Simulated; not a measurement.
# W³⁺ in [Xe] 4f14 5d3: an all-electron calculation

What are the levels of the tungsten ion W3+, how large are its shells, and how does its energy divide?

Method: Dirac Kohn-Sham, BLYP, spin-unpolarised, spherical densities, finite nucleus; open shells are shared between the two j in proportion to 2j + 1. Code: a radial shooting solver on a logarithmic mesh, Libxc functionals.

## 1. Starting point

```
element            : tungsten (Z = 74)
charge             : +3
electrons          : 71
configuration      : [Xe] 4f14 5d3
nuclear rms radius : 5.3658 fm
```

The outer shells:

W³⁺
```
[Xe] core
4f [↑↓][↑↓][↑↓][↑↓][↑↓][↑↓][↑↓]
5d [↑ ][↑ ][↑ ][  ][  ]
```

In the logs a row gives level, spin channel, occupation and eigenvalue; Etot, Ekin, Encl (electron-nucleus), Eh (Hartree) and Exc are energies, all in hartree; err is the last residual, it the number of iterations.

## 2. The run

Settings of this run:

```text
Z 74
configuration [Xe] 4f14 5d3 6s0 6p0
relativity Dirac
functional b88,lyp
spin unpolarised
j_filling average
nucleus finite rms 5.3658 fm
c 137.035999084
```

The run is started by

```console
> python run_ks.py task.json out
```

This one command runs every case of the session in turn.

What it wrote:

```text
1s1/2   1   2.0000       -2550.69947539
2s1/2   1   2.0000        -440.85617408
2p1/2   1   2.0000        -421.74175547
2p3/2   1   4.0000        -372.01599019
3s1/2   1   2.0000        -102.33595767
3p1/2   1   2.0000         -93.79844684
3p3/2   1   4.0000         -83.04674859
3d3/2   1   4.0000         -68.62904643
3d5/2   1   6.0000         -66.29048758
4s1/2   1   2.0000         -21.94503070
4p1/2   1   2.0000         -18.40082417
4p3/2   1   4.0000         -15.90766272
4d3/2   1   4.0000         -10.07730420
4d5/2   1   6.0000          -9.61795429
4f5/2   1   6.0000          -2.32345674
4f7/2   1   8.0000          -2.24107982
5s1/2   1   2.0000          -3.95419783
5p1/2   1   2.0000          -2.89818867
5p3/2   1   4.0000          -2.53001385
5d3/2   1   1.2000          -1.16181820
5d5/2   1   1.8000          -1.12692513
6s1/2   1   0.0000          -1.04782579
6p1/2   1   0.0000          -0.81214427
6p3/2   1   0.0000          -0.75845707
Etot -16162.45008501811
Ekin 18201.698247894878
Encl -40287.81967443478
Eh 6248.8687741507565
Exc -325.19743262896395
err 1.2080749267896715e-08
it 16
```

Residual by iteration: 2.0e+01, 8.9e+00, 1.2e+00, 1.8e+00, 2.1e-01, 8.8e-02, 5.9e-02, 7.3e-03, 2.8e-04, 4.4e-05, 1.6e-05, 4.4e-06, 4.4e-08, 2.8e-08, 1.2e-08, 1.2e-08.

## 3. Orbitals and density

Sizes of the orbitals, from the radial functions (bohr):

```tsv
level	occupation	energy (eV)	<r>	outermost maximum (interpolated)	90 % within	nodes
1s1/2	2	-69408	0.01835	0.0115	0.0334	0
2s1/2	2	-11996.3	0.07695	0.0659	0.120	1
2p1/2	2	-11476.2	0.06365	0.0490	0.106	0
2p3/2	4	-10123.1	0.07160	0.0558	0.116	0
3s1/2	2	-2784.7	0.2006	0.186	0.295	2
3p1/2	2	-2552.4	0.1905	0.174	0.287	1
3p3/2	4	-2259.8	0.2053	0.188	0.307	1
3d3/2	4	-1867.5	0.1797	0.147	0.280	0
3d5/2	6	-1803.9	0.1842	0.151	0.286	0
4s1/2	2	-597.15	0.4495	0.421	0.646	3
4p1/2	2	-500.71	0.4546	0.421	0.662	2
4p3/2	4	-432.87	0.4879	0.450	0.709	2
4d3/2	4	-274.22	0.5048	0.447	0.757	1
4d5/2	6	-261.72	0.5162	0.456	0.774	1
5s1/2	2	-107.60	1.064	0.962	1.53	4
5p1/2	2	-78.864	1.168	1.03	1.70	3
5p3/2	4	-68.845	1.267	1.11	1.85	3
4f5/2	6	-63.224	0.6018	0.426	0.997	0
4f7/2	8	-60.983	0.6113	0.431	1.01	0
5d3/2	1.2	-31.615	1.740	1.42	2.65	2
5d5/2	1.8	-30.665	1.787	1.46	2.72	2
6s1/2	0	-28.513	2.615	2.38	3.72	5
6p1/2	0	-22.100	3.020	2.75	4.31	4
6p3/2	0	-20.639	3.209	2.94	4.57	4
```

Radial density 4πr²ρ:

```tsv
r (bohr)	4πr²ρ (e/bohr)
0.000920	6.898
0.00145	13.76
0.00229	26.20
0.00358	45.98
0.00565	73.00
0.00892	97.90
0.0141	104.3
0.0222	93.60
0.0350	106.6
0.0553	135.2
0.0865	110.4
0.136	119.1
0.215	93.76
0.340	68.10
0.536	60.81
0.846	22.22
1.33	10.34
2.09	2.248
3.30	0.2033
```

Radial Coulomb (F) and exchange (G) integrals, eV:

```tsv
integral	shells	value
F0	5d5/2, 5d5/2	13.767
F2	5d5/2, 5d5/2	7.179
F4	5d5/2, 5d5/2	4.742
F0	5d5/2, 5d3/2	13.948
F2	5d5/2, 5d3/2	7.267
F4	5d5/2, 5d3/2	4.799
G0	5d5/2, 5d3/2	13.921
G2	5d5/2, 5d3/2	7.261
G4	5d5/2, 5d3/2	4.797
F0	5d5/2, 4f7/2	17.749
```

X-ray form factor f at sin θ/λ (1/Å): 0.05: 70.35, 0.15: 65.78, 0.25: 59.06, 0.4: 49.17, 0.6: 38.89, 1: 25.60, 1.5: 17.51.

## 4. What came out

```
                        quantity                   value
                    total energy     -16162.4501 hartree
exchange-correlation share of it                  2.01 %
                            −T/E                  1.1262
          highest occupied level       5d5/2, -30.665 eV
    most extended occupied level  5d5/2, <r> = 1.79 bohr
 radius at density 0.001 e/bohr³               3.45 bohr
    maxima of the radial density                       4
         ionisation energy, NIST     38.2 (semi-emp.) eV
```

**Reading.** The radial density shows 4 maxima for 5 occupied principal shells; where shells overlap, one shows as a shoulder or not at all. −T/E is 1.126: with relativity the kinetic term as defined here no longer equals −E. The top level binds by 30.665 eV, 80 % of the NIST ionisation energy of 38.2 eV; the potential of a semilocal functional falls off too fast, so its top eigenvalue is too shallow. Spin polarisation and multiplet splitting are left out. Sharing an open shell by 2j + 1 raises it above the true ground level by a part of the spin-orbit splitting, which enters the differences from NIST.

Run time: the run behind this needed 0.19 s (wall time) on one thread (processor not recorded).
